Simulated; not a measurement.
# NaI: spectra, masses and deformation potentials

What do the bands imply for light and for carriers? Levels are solved on a fine mesh after the ground state. Runs: cell and atoms relaxed (PAW); reference run (PAW); unstrained (PAW); all lengths changed by -0.5 % (PAW); all lengths changed by +0.5 % (PAW); z strained by -0.5 %, x and y held (PAW); z strained by +0.5 %, x and y held (PAW); equal xy, yz and zx engineering shears of -0.5 % (PAW); equal xy, yz and zx engineering shears of +0.5 % (PAW); atom 1 moved by (0.010, 0.010, 0.010) Å (PAW); atom 1 moved by (-0.010, -0.010, -0.010) Å (PAW).

Program: an electronic-structure code. Level of theory: DFT PBEsol, frozen-core PAW, scalar-relativistic unless said. These are calculated values, not measurements.

### 1 The structure to begin with

Symmetry: Fm-3m, No. 225, cubic system. The conventional cell has a = 6.473 Å, b = 6.473 Å, c = 6.473 Å, α = 90.00°, β = 90.00°, γ = 90.00°. Around Na (site symmetry m-3m) lie 6 I at 3.24 Å. I (site symmetry m-3m) has 6 Na at 3.24 Å as nearest neighbours.

Structure file:

```xyz
2
Lattice="0.0000 3.2364 3.2364 3.2364 0.0000 3.2364 3.2364 3.2364 0.0000" Properties=species:S:1:pos:R:3 pbc="T T T"
Na    0.0000    0.0000    0.0000
I     3.2364    3.2364    3.2364
```

Cartesian axes are those of the input's lattice vectors. The structure goes back to a database entry.

### 2 Cell and atoms relaxed, PAW

input.yaml reads:

```yaml
crystal:
  lattice:
    - [0.0, 3.2364, 3.2364]
    - [3.2364, 0.0, 3.2364]
    - [3.2364, 3.2364, 0.0]
  atoms:
    - { symbol: Na, position: [0.0, 0.0, 0.0] }
    - { symbol: I, position: [0.5, 0.5, 0.5] }
kpoints:
  mp_grid: { grid: [10, 10, 10] }
scf:
  occupations: { method: fermi_dirac, width: 0.05 }
hamiltonian:
  xc: pbesol
  pseudopotentials: { kind: paw }
relax:
  f_tol: 0.002
  max_steps: 80
  cell: {}
output:
  forces: true
  stress: true
```

Run with:

```bash
$ dft run input.yaml --threads 1 --pin off --max-ram 3072MiB --backend cpu --events-out ev --progress --plain --runs-dir out
```

The program printed:

```text
Engine: dft
Pseudopotentials: kind: paw
Pseudopotential: Na, paw, valence charge 9, recommended cutoff 420 eV (normal), Na.paw
Pseudopotential: I, paw, valence charge 17, recommended cutoff 420 eV (normal), I.paw
Functional definition: PBEsol
  exchange = pbesol_x
  correlation = pbesol_c
Crystal: 2 atoms, lattice volume = 67.798 Å³
Basis set: ecut = 420 eV, 1363 PW (Γ), exchange–correlation on 64×64×64 points (8 copies of the dense FFT grid, shifted against one another)
Bands: 17, of which v1, the nominal top of the filled ones, is band 13 counted from 1 (12 counted from 0)
Symmetry: 48 space group operations
Space group: Fm-3m (ITA 225), of the structure as read, at distance tolerance 4.1e-5 Å
k-points: 47 of 1000
Non-local potential: Na, projectors of the file, l = 0: 3, l = 1: 2, l = 2: 1
Non-local potential: I, projectors of the file, l = 0: 2, l = 1: 2, l = 2: 2, l = 3: 2
PAW form: soft (Blöchl's): semilocal exchange-correlation on the pseudo side does not see the compensation charge
PAW frozen core: Na, regenerated for the run's functional, and the local potential with it (the file was generated under x = pbe(κ = 0.804, μ = 0.2195149727645171), c = pbe(β = 0.06672455060314922))
PAW frozen core: I, regenerated for the run's functional, and the local potential with it (the file was generated under x = pbe(κ = 0.804, μ = 0.2195149727645171), c = pbe(β = 0.06672455060314922))
PAW one-centre angular grid: Na, 110 points (default); XC on 64 Gauss nodes
PAW one-centre angular grid: I, 590 points (default); XC on 64 Gauss nodes
Initial density: superposition of atomic densities (neutral atoms: chi_scale 0, normalization atom), corrected by the library's trained network
Initial wavefunctions: pseudopotential atomic-orbital guess
Functional: x = pbesol(κ = 0.804, μ = 0.12345679012345678), c = pbesol(β = 0.046)
SCF iter   1: F=—  HF=-8910.679282 eV  |F-HF|=—  |Δ(HF+E_count)|=         —  Δρ=1.89e-3  dr2=9.71e-4  ethr=1.77e-3  ⟨swp⟩=6.0  Hψ=4292  notcnv=0
preconditioner: auto → none  [insulator: Δε(μ)=3.507 eV  Ē_g=10.519 eV  σ=0.050 eV  W_gap=1.00  n_scr=14 (ndim 8)  ℏωp=12.8 eV  f_vac=0.068  D(μ)=0.00/eV (n_scr^D=0)  ε∞_Penn≈2.5]
SCF iter   2: F=—  HF=-8910.678372 eV  |F-HF|=—  |Δ(HF+E_count)|=   9.10e-4  Δρ=1.11e-3  dr2=1.24e-3  ethr=3.73e-6  ⟨swp⟩=2.0  Hψ=1862  notcnv=0
SCF iter   3: F=—  HF=-8910.678203 eV  |F-HF|=—  |Δ(HF+E_count)|=   1.69e-4  Δρ=4.10e-4  dr2=1.04e-4  ethr=3.73e-6  ⟨swp⟩=2.0  Hψ=1363  notcnv=0
SCF iter   4: F=—  HF=-8910.678190 eV  |F-HF|=—  |Δ(HF+E_count)|=   1.33e-5  Δρ=1.09e-4  dr2=4.73e-6  ethr=4.02e-7  ⟨swp⟩=2.0  Hψ=1363  notcnv=0
SCF iter   5: F=—  HF=-8910.678198 eV  |F-HF|=—  |Δ(HF+E_count)|=   7.90e-6  Δρ=3.61e-5  dr2=1.17e-6  ethr=1.82e-8  ⟨swp⟩=1.9  Hψ=891  notcnv=0
SCF iter   6: F=—  HF=-8910.678198 eV  |F-HF|=—  |Δ(HF+E_count)|=   2.62e-7  Δρ=1.01e-5  dr2=1.57e-7  ethr=4.51e-9  ⟨swp⟩=2.9  Hψ=1383  notcnv=0
SCF iter   7: F=-8910.678197 eV  HF=-8910.678197 eV  |F-HF|=4.97e-9  |Δ(HF+E_count)|=   6.54e-8  Δρ=1.88e-6  dr2=5.81e-9  ethr=3.85e-10  ⟨swp⟩=4.3  Hψ=2364  notcnv=0
SCF 1 converged in 7 iterations: F = -8910.678197 eV  dr2 = 5.81e-9
relax step   1: F+E_penalty+E_count = -8910.67819745 eV  Δ(F+E_penalty+E_count) = +0.000e0 eV  max|allowed force component| = 1.374e-28 eV/Å  Δτ_max = 0.0000 Å  P = -0.512 GPa  Ω = 67.798 Å³  (7 SCF iters, dr2 threshold 1.00e-7 eV, accepted)
Crystal: 2 atoms, lattice volume = 66.763 Å³
Basis set: ecut = 420 eV, 1291 PW (Γ), exchange–correlation on 64×64×64 points (8 copies of the dense FFT grid, shifted against one another)
Initial density: handed on by an earlier stage of this run
Initial wavefunctions: those handed on with the density
iter 1 solved again at ethr=1.44e-6 eV; its pass at ethr=3.10e-3 eV (dr2=3.75e-4 eV) is discarded
SCF iter   1: F=—  HF=-8910.681049 eV  |F-HF|=—  |Δ(HF+E_count)|=         —  Δρ=5.62e-4  dr2=3.73e-4  ethr=1.44e-6  ⟨swp⟩=2.0  Hψ=5433  notcnv=0
preconditioner: auto → none  [insulator: Δε(μ)=3.534 eV  Ē_g=10.572 eV  σ=0.050 eV  W_gap=1.00  n_scr=14 (ndim 8)  ℏωp=12.9 eV  f_vac=0.054  D(μ)=0.00/eV (n_scr^D=0)  ε∞_Penn≈2.5]
SCF iter   2: F=—  HF=-8910.680859 eV  |F-HF|=—  |Δ(HF+E_count)|=   1.91e-4  Δρ=2.00e-4  dr2=2.47e-5  ethr=1.43e-6  ⟨swp⟩=2.0  Hψ=1128  notcnv=0
SCF iter   3: F=—  HF=-8910.680853 eV  |F-HF|=—  |Δ(HF+E_count)|=   5.72e-6  Δρ=7.95e-5  dr2=3.36e-6  ethr=9.49e-8  ⟨swp⟩=2.1  Hψ=1367  notcnv=0
SCF iter   4: F=-8910.680852 eV  HF=-8910.680852 eV  |F-HF|=4.20e-8  |Δ(HF+E_count)|=   1.15e-6  Δρ=9.83e-6  dr2=1.14e-7  ethr=7.69e-10  ⟨swp⟩=3.9  Hψ=3260  notcnv=0
SCF 2 converged in 4 iterations: F = -8910.680852 eV  dr2 = 1.14e-7
relax step   2: F+E_penalty+E_count = -8910.68085160 eV  Δ(F+E_penalty+E_count) = -2.654e-3 eV  max|allowed force component| = 2.130e-29 eV/Å  Δτ_max = 0.0000 Å  P = -0.281 GPa  Ω = 66.763 Å³  energy of the carried Pulay correction = +8.231e-5 eV  (4 SCF iters, dr2 threshold 2.00e-7 eV, accepted)
Crystal: 2 atoms, lattice volume = 65.551 Å³
Basis set: ecut = 420 eV, 1243 PW (Γ), exchange–correlation on 64×64×64 points (8 copies of the dense FFT grid, shifted against one another)
iter 1 solved again at ethr=1.96e-6 eV; its pass at ethr=3.10e-3 eV (dr2=5.09e-4 eV) is discarded
SCF iter   1: F=—  HF=-8910.682225 eV  |F-HF|=—  |Δ(HF+E_count)|=         —  Δρ=6.69e-4  dr2=5.08e-4  ethr=1.96e-6  ⟨swp⟩=2.0  Hψ=5583  notcnv=0
preconditioner: auto → none  [insulator: Δε(μ)=3.580 eV  Ē_g=10.637 eV  σ=0.050 eV  W_gap=1.00  n_scr=14 (ndim 8)  ℏωp=13.0 eV  f_vac=0.044  D(μ)=0.00/eV (n_scr^D=0)  ε∞_Penn≈2.5]
SCF iter   2: F=—  HF=-8910.681965 eV  |F-HF|=—  |Δ(HF+E_count)|=   2.61e-4  Δρ=2.41e-4  dr2=3.46e-5  ethr=1.95e-6  ⟨swp⟩=2.0  Hψ=1128  notcnv=0
SCF iter   3: F=—  HF=-8910.681957 eV  |F-HF|=—  |Δ(HF+E_count)|=   7.37e-6  Δρ=9.56e-5  dr2=4.64e-6  ethr=1.33e-7  ⟨swp⟩=2.0  Hψ=1363  notcnv=0
SCF iter   4: F=-8910.681956 eV  HF=-8910.681956 eV  |F-HF|=5.70e-8  |Δ(HF+E_count)|=   1.50e-6  Δρ=1.16e-5  dr2=1.57e-7  ethr=7.57e-10  ⟨swp⟩=3.9  Hψ=3323  notcnv=0
SCF 3 converged in 4 iterations: F = -8910.681956 eV  dr2 = 1.57e-7
relax step   3: F+E_penalty+E_count = -8910.68195577 eV  Δ(F+E_penalty+E_count) = -1.104e-3 eV  max|allowed force component| = 6.409e-30 eV/Å  Δτ_max = 0.0000 Å  P = +0.019 GPa  Ω = 65.551 Å³  energy of the carried Pulay correction = +1.803e-4 eV  (4 SCF iters, dr2 threshold 1.97e-7 eV, accepted)
Initial wavefunctions: pseudopotential atomic-orbital guess (no wavefunctions were taken with the density)
iter 1 solved again at ethr=3.66e-6 eV; its pass at ethr=3.10e-3 eV (dr2=9.52e-4 eV) is discarded
SCF iter   1: F=—  HF=-8910.681746 eV  |F-HF|=—  |Δ(HF+E_count)|=         —  Δρ=2.46e-5  dr2=1.30e-7  ethr=3.66e-6  ⟨swp⟩=2.1  Hψ=6096  notcnv=0
eigensolver tolerance schedule: the retry pair's looser diagonalisation over-reported the residual by 7316.95 of it (diagonalisation noise at an unbounded share of the residual, at the tolerance the schedule requests for it); recorded, not acted on — ethr = c·dr2/N_el stays at c = 1.0e-1
preconditioner: auto → none  [insulator: Δε(μ)=3.598 eV  Ē_g=10.651 eV  σ=0.050 eV  W_gap=1.00  n_scr=14 (ndim 8)  ℏωp=13.0 eV  f_vac=0.050  D(μ)=0.00/eV (n_scr^D=0)  ε∞_Penn≈2.5]
SCF iter   2: F=—  HF=-8910.681755 eV  |F-HF|=—  |Δ(HF+E_count)|=   8.67e-6  Δρ=1.23e-5  dr2=4.03e-8  ethr=5.01e-10  ⟨swp⟩=3.0  Hψ=1652  notcnv=0
SCF iter   3: F=—  HF=-8910.681755 eV  |F-HF|=—  |Δ(HF+E_count)|=   1.97e-8  Δρ=3.21e-6  dr2=8.11e-9  ethr=1.55e-10  ⟨swp⟩=2.0  Hψ=1363  notcnv=0
SCF iter   4: F=—  HF=-8910.681755 eV  |F-HF|=—  |Δ(HF+E_count)|=   3.47e-9  Δρ=1.16e-6  dr2=2.19e-10  ethr=3.12e-11  ⟨swp⟩=3.0  Hψ=1397  notcnv=0
SCF iter   5: F=-8910.681755 eV  HF=-8910.681755 eV  |F-HF|=1.82e-12  |Δ(HF+E_count)|=  3.04e-10  Δρ=1.56e-7  dr2=6.56e-12  ethr=1.00e-12  ⟨swp⟩=4.2  Hψ=3849  notcnv=0
SCF 4 converged in 5 iterations: F = -8910.681755 eV  dr2 = 6.56e-12
relax step   4: F+E_penalty+E_count = -8910.68175501 eV  Δ(F+E_penalty+E_count) = +2.008e-4 eV  max|allowed force component| = 1.055e-29 eV/Å  Δτ_max = 0.0000 Å  P = +0.021 GPa  Ω = 65.551 Å³  stress off target by 2.13e-2 GPa  SCF on the basis re-selected at this cell (its energy is not comparable with the rows above)  (5 SCF iters)
basis re-selected at this cell: Δ(F+E_penalty+E_count) = +2.008e-4 eV, ΔP = +0.002 GPa vs the last step (what re-selecting the basis moved, of the pressure what is left beyond the Pulay correction that the steps carried, after the strain that the cell walked since its last selection, with what the two solves' SCF thresholds leave and, on support functions, any second-order correction that the steps lacked; it is no measure of the basis error at this ecutwfc). This SCF's stress stands 2.13e-2 GPa from its target on what of the cell is left free (relax.cell.stress_tol is 5.00e-2 GPa) and its largest allowed force component is 1.06e-29 eV/Å (relax.f_tol is 2.00e-3 eV/Å): within both
SCF converged after 5 iterations
Free energy (F): -8910.681755 eV
Harris-Foulkes:  -8910.681755 eV  (|F-HF|=1.82e-12)
Internal energy: -8910.681755 eV  (E = F + TS)
E sigma→0 (E₀):  -8910.681755 eV
Fermi energy:    5.135119 eV
--- Per-component energies (eV) ---
  E_band       = -607.352916
  E_kinetic    = 310.363710
  E_local      = -3308.987929  (includes V_loc(G=0)·N_el)
  E_nonlocal   = 27.690097
  E_hartree    = 1499.709730
  E_xc         = -165.668352
  E_vxc        = -178.245464  (∫ρ·V_xc dr)
  E_paw        = -4990.901363  (= ΣΔE_a)
  E_vpaw       = -457.592824  (= ΣTr[D̂ρ^β])
  E_aug_tail   = -0.000005  (compensation charges beyond the density's cutoff)
  E_ewald      = -2283.354481
  E_core_change = 0.466836  (= ΣΔE_core)
  E_smearing   = -0.000000  (= −TS)
  E_closure    = 0.000000  (closes the sum)
  Σ components = -8910.681755   (vs F -8910.681755, Δ=0.00e0)
--- Forces (eV/Å), atoms counted from 1 ---
  atom   1  Na    -0.00000000     0.00000000    -0.00000000
  atom   2  I      0.00000000     0.00000000     0.00000000
  max |Σ_I F_I| component: 2.10e-29 eV/Å
--- Stress (GPa, compression-positive) ---
        0.021310      -0.000000      -0.000000
       -0.000000       0.021310      -0.000000
       -0.000000      -0.000000       0.021310
  P = ⅓ Tr σ = 0.0213 GPa (0.213 kbar)
--- Relaxed structure (3 steps of the walk, 3 accepted, 1 SCFs on fresh bases) ---
  F+E_penalty+E_count = -8910.68175501 eV   max|allowed force component| = 1.055e-29 eV/Å   (the final SCF, on the basis selected at the relaxed cell)
  cell:  # Å, volume = 65.5514 Å³
    - [1.528611609868677e-34, 3.200250414027367, 3.200250414027367]
    - [3.200250414027367, 4.84060343125081e-34, 3.200250414027367]
    - [3.200250414027367, 3.200250414027367, 4.33106622796125e-34]
  atoms:
    - { symbol: Na, position: [3.967226845344711e-35, -2.975420133937839e-35, -1.4877100669366506e-35] }
    - { symbol: I, position: [0.5, 0.5, 0.5] }
```

It took 10 s on 1 thread of Arm Neoverse V1, shared host; peak memory 0.35 GiB.

Relaxation path:

```csv
step,energy from step 1 (eV/cell),largest force component (eV/Å),pressure (GPa),volume (Å³)
1,0.0000,0.0000,-0.51,67.80
2,-0.0027,0.0000,-0.28,66.76
3,-0.0038,0.0000,0.02,65.55
4,-0.0036,0.0000,0.02,65.55
```

Step 1 is the start. Step 4 repeats the geometry before on a plane-wave basis chosen anew for that cell, so the energy can jump there without any move; the table keeps such jumps.

| input's cell | before | after | change |
| --- | --- | --- | --- |
| a (Å) | 4.577 | 4.526 | -1.1 % |
| b (Å) | 4.577 | 4.526 | -1.1 % |
| c (Å) | 4.577 | 4.526 | -1.1 % |
| volume (Å³/atom) | 33.90 | 32.78 | -3.3 % |

### 3 Reference run, fine mesh, PAW

input.yaml reads:

```yaml
crystal:
  lattice:
    - [0.0, 3.20025041403, 3.20025041403]
    - [3.20025041403, 0.0, 3.20025041403]
    - [3.20025041403, 3.20025041403, 0.0]
  atoms:
    - { symbol: Na, position: [0.0, 0.0, 0.0] }
    - { symbol: I, position: [0.5, 0.5, 0.5] }
kpoints:
  mp_grid: { grid: [8, 8, 8] }
scf:
  occupations: { method: fixed }
hamiltonian:
  xc: pbesol
  pseudopotentials: { kind: paw }
output:
  forces: true
  stress: true
  eigenvalues: true
  eigenstates:
    nscf_kmesh: { grid: [10, 10, 10] }
    de_dk: true
    e_range: [-9, 13.59757298511]
  optics:
    e_range: [0, 20]
    de: 0.2
    sigma: 0.25
    bands: { spectra_wanted_up_to: 20 }
    nscf_kmesh: { grid: [10, 10, 10] }
checkpoint:
  write: ck
  write_wavefunctions: false
```

Run with:

```bash
$ dft run input.yaml --threads 1 --pin off --max-ram 3072MiB --backend cpu --events-out ev --progress --plain --runs-dir out
```

The program printed:

```text
[... 7 set-up lines as earlier in the session ...]
Crystal: 2 atoms, lattice volume = 65.551 Å³
Basis set: ecut = 420 eV, 1243 PW (Γ), exchange–correlation on 64×64×64 points (8 copies of the dense FFT grid, shifted against one another)
Bands: 17, of which v1, the nominal top of the filled ones, is band 13 counted from 1 (12 counted from 0)
[... 1 set-up line as earlier in the session ...]
Space group: Fm-3m (ITA 225), of the structure as read, at distance tolerance 4.0e-5 Å
k-points: 29 of 512
[... 10 set-up lines as earlier in the session ...]
SCF iter   1: F=—  HF=-8910.682910 eV  |F-HF|=—  |Δ(HF+E_count)|=         —  Δρ=1.96e-3  dr2=1.02e-3  ethr=1.77e-3  ⟨swp⟩=5.1  Hψ=2173  notcnv=0  defer=52
preconditioner: auto → none  [insulator: Δε(μ)=3.595 eV  Ē_g=10.642 eV  n_scr=14 (ndim 8)  ℏωp=13.0 eV  f_vac=0.059  ε∞_Penn≈2.5]
SCF iter   2: F=—  HF=-8910.681928 eV  |F-HF|=—  |Δ(HF+E_count)|=   9.81e-4  Δρ=1.13e-3  dr2=1.28e-3  ethr=3.94e-6  ⟨swp⟩=2.4  Hψ=1180  notcnv=0  defer=54
SCF iter   3: F=—  HF=-8910.681754 eV  |F-HF|=—  |Δ(HF+E_count)|=   1.74e-4  Δρ=4.18e-4  dr2=1.01e-4  ethr=3.94e-6  ⟨swp⟩=2.9  Hψ=938  notcnv=0  defer=55
SCF iter   4: F=—  HF=-8910.681743 eV  |F-HF|=—  |Δ(HF+E_count)|=   1.07e-5  Δρ=1.15e-4  dr2=4.69e-6  ethr=3.89e-7  ⟨swp⟩=2.0  Hψ=876  notcnv=0  defer=53
SCF iter   5: F=—  HF=-8910.681756 eV  |F-HF|=—  |Δ(HF+E_count)|=   1.22e-5  Δρ=3.68e-5  dr2=1.09e-6  ethr=1.80e-8  ⟨swp⟩=2.0  Hψ=562  notcnv=0  defer=50
SCF iter   6: F=—  HF=-8910.681752 eV  |F-HF|=—  |Δ(HF+E_count)|=   3.56e-6  Δρ=1.06e-5  dr2=1.66e-7  ethr=4.18e-9  ⟨swp⟩=2.9  Hψ=857  notcnv=0  defer=47
SCF iter   7: F=—  HF=-8910.681752 eV  |F-HF|=—  |Δ(HF+E_count)|=   6.88e-8  Δρ=2.11e-6  dr2=7.18e-9  ethr=6.38e-10  ⟨swp⟩=2.0  Hψ=605  notcnv=0  defer=47
SCF iter   8: F=—  HF=-8910.681752 eV  |F-HF|=—  |Δ(HF+E_count)|=   2.94e-9  Δρ=2.89e-7  dr2=1.24e-10  ethr=2.76e-11  ⟨swp⟩=2.1  Hψ=626  notcnv=0  defer=47
SCF iter   9: F=-8910.681752 eV  HF=-8910.681752 eV  |F-HF|=0.00e0  |Δ(HF+E_count)|=  5.28e-11  Δρ=3.95e-8  dr2=2.40e-12  ethr=1.00e-12  ⟨swp⟩=7.7  Hψ=3165  notcnv=0
SCF 1 converged in 9 iterations: F = -8910.681752 eV  dr2 = 2.40e-12
NSCF: frozen V_eff on 47 k-points
Optics k sum: 0 of 47 k-points
[...]
NSCF: frozen V_eff on 1 k-points
NSCF: frozen V_eff on 1 k-points
NSCF: frozen V_eff on 47 k-points
output.optics: what the bands over the 43 summed would add to eps1, eps2 and the energy-loss function is held between a lower and an upper bound (5 Lanczos steps). eps1, eps2 and their loss function (loss_summed_bands) are given on every row as the summed bands alone make them. Along an axis, on a row where the two bounds hold the loss function to about 1 % of the greater of itself and 0.5 % of |1/eps|, its cell (loss_completed) is given, with the completed eps1 and eps2 that it is formed of (a cell that is left empty reads nan in the table and null in the record). The two bounds hold it so along every axis on all 101 rows up to 20.000 eV. The run works to bound the rows up to 20.000 eV and no higher ones: a peak of the loss function over that energy may be left empty with no warning. To have the run work for it, set output.optics.bands.spectra_wanted_up_to to a higher energy. perfect_screening_sum, loss_f_sum_n_eff and, beside carriers, perfect_screening_limit are those of loss_summed_bands: over the bounded function the two sums would run over rows that are not all bounded, and lack what the bands left out lay past the top of the energy grid. Bounded is said of the bands left out alone, which are those that the basis at basis.ecutwfc holds: it says nothing of that cutoff, of the k-point mesh, of what the sum inside its cells errs by (eps2_relative_error), of the factors of all_electron_strengths, nor of how far the SCF is converged. The bands left out are taken at the k-points, and what their mean over the points' cells stands off that by is in neither bound: the run's estimate of it, which the test of a row counts in, is 0.01 % of |eps| at the most among the values given; where the mean stood off by over 0.5 % the points' spread read 0.1 to 3 times that
SCF converged after 9 iterations
Free energy (F): -8910.681752 eV
Harris-Foulkes:  -8910.681752 eV  (|F-HF|=0.00e0)
Internal energy: -8910.681752 eV  (E = F + TS)
E sigma→0 (E₀):  -8910.681752 eV
Fermi energy:    3.254555 eV
--- Per-component energies (eV) ---
  E_band       = -607.352727
  E_kinetic    = 310.363976
  E_local      = -3308.988284  (includes V_loc(G=0)·N_el)
  E_nonlocal   = 27.690037
  E_hartree    = 1499.710028
  E_xc         = -165.668394
  E_vxc        = -178.245518  (∫ρ·V_xc dr)
  E_paw        = -4990.901465  (= ΣΔE_a)
  E_vpaw       = -457.593068  (= ΣTr[D̂ρ^β])
  E_aug_tail   = -0.000005  (compensation charges beyond the density's cutoff)
  E_ewald      = -2283.354481
  E_core_change = 0.466836  (= ΣΔE_core)
  E_smearing   = -0.000000  (= −TS)
  E_closure    = -0.000000  (closes the sum)
  Σ components = -8910.681752   (vs F -8910.681752, Δ=0.00e0)
--- Forces (eV/Å), atoms counted from 1 ---
  atom   1  Na    -0.00000000     0.00000000     0.00000000
  atom   2  I      0.00000000    -0.00000000     0.00000000
  max |Σ_I F_I| component: 4.36e-29 eV/Å
--- Stress (GPa, compression-positive) ---
        0.021314      -0.000000       0.000000
        0.000000       0.021314       0.000000
       -0.000000      -0.000000       0.021314
  P = ⅓ Tr σ = 0.0213 GPa (0.213 kbar)
--- Band table (eV; the first three rows and the last of 29) ---
  k-point 0: bands = ["-46.8772", "-39.8124", "-39.8124", "-39.8084", "-39.8084", "-39.8084", "-18.9573", "-18.9573", "-18.9573", "-7.8952", "3.2546", "3.2546", "3.2546", "6.8521", "11.1313", "11.1313", "11.1313"]
  k-point 1: bands = ["-46.8772", "-39.8125", "-39.8125", "-39.8084", "-39.8084", "-39.8084", "-18.9582", "-18.9573", "-18.9573", "-7.8479", "2.7550", "3.2058", "3.2058", "7.3965", "10.7405", "11.2927", "11.2927"]
  k-point 2: bands = ["-46.8772", "-39.8125", "-39.8125", "-39.8084", "-39.8084", "-39.8084", "-18.9606", "-18.9574", "-18.9574", "-7.7289", "1.8668", "3.0940", "3.0940", "8.1380", "10.7414", "11.2046", "11.2046"]
  k-point 28: bands = ["-46.8771", "-39.8124", "-39.8124", "-39.8083", "-39.8083", "-39.8081", "-18.9608", "-18.9608", "-18.9595", "-7.4532", "1.7336", "1.7336", "2.2499", "9.1329", "10.6733", "10.6733", "11.1701"]
--- Fermi surface from the table of eigenstates not read: on its mesh, or on one of the eight of every second point, the electrons fill whole bands (an insulator's do; a metal wants a denser output.eigenstates.nscf_kmesh) ---
```

Wall time 29 s (1 thread of Arm Neoverse V1, shared host); peak memory 0.64 GiB.

Dielectric function (mesh 10×10×10, lines of 0.25 eV; smoothed further over energy, so single values depart from the program's file; independent particles, no excitons); n, R and the loss function are for light polarised along x:

| E (eV) | Re εxx | Im εxx | n | R | loss |
| --- | --- | --- | --- | --- | --- |
| 1.0 | 3.99 | 0.00 | 2.00 | 0.111 | 0.000 |
| 1.8 | 4.15 | 0.00 | 2.04 | 0.117 | 0.000 |
| 2.6 | 4.47 | 0.00 | 2.12 | 0.128 | 0.000 |
| 3.4 | 5.19 | 0.04 | 2.28 | 0.152 | 0.001 |
| 4.2 | 6.05 | 0.79 | 2.47 | 0.181 | 0.021 |
| 5.0 | 8.05 | 1.84 | 2.86 | 0.237 | 0.027 |
| 5.8 | 6.81 | 8.13 | 2.95 | 0.326 | 0.072 |
| 6.6 | 1.32 | 5.94 | 1.92 | 0.296 | 0.160 |
| 7.4 | 1.30 | 7.06 | 2.06 | 0.330 | 0.137 |
| 8.2 | -1.47 | 5.45 | 1.44 | 0.394 | 0.171 |
| 9.0 | -1.97 | 3.24 | 0.95 | 0.430 | 0.225 |
| 9.8 | -1.56 | 1.97 | 0.69 | 0.435 | 0.312 |
| 10.6 | -1.21 | 1.17 | 0.48 | 0.469 | 0.412 |
| 11.4 | -0.58 | 0.73 | 0.42 | 0.392 | 0.841 |
| 12.2 | -0.25 | 0.62 | 0.46 | 0.292 | 1.391 |
| 13.0 | -0.02 | 0.53 | 0.51 | 0.203 | 1.903 |
| 13.8 | 0.14 | 0.56 | 0.60 | 0.135 | 1.681 |
| 14.6 | 0.30 | 0.46 | 0.65 | 0.086 | 1.519 |
| 15.4 | 0.20 | 0.56 | 0.63 | 0.118 | 1.592 |
| 16.2 | 0.21 | 0.43 | 0.59 | 0.115 | 1.882 |
| 17.0 | 0.31 | 0.34 | 0.62 | 0.081 | 1.608 |
| 17.8 | 0.34 | 0.28 | 0.63 | 0.070 | 1.435 |
| 18.6 | 0.40 | 0.19 | 0.65 | 0.053 | 0.969 |
| 19.4 | 0.49 | 0.15 | 0.71 | 0.032 | 0.554 |

On the fine mesh the gap is 3.598 eV and the least direct gap 3.598 eV.

(Continued in part 2 of 2.)
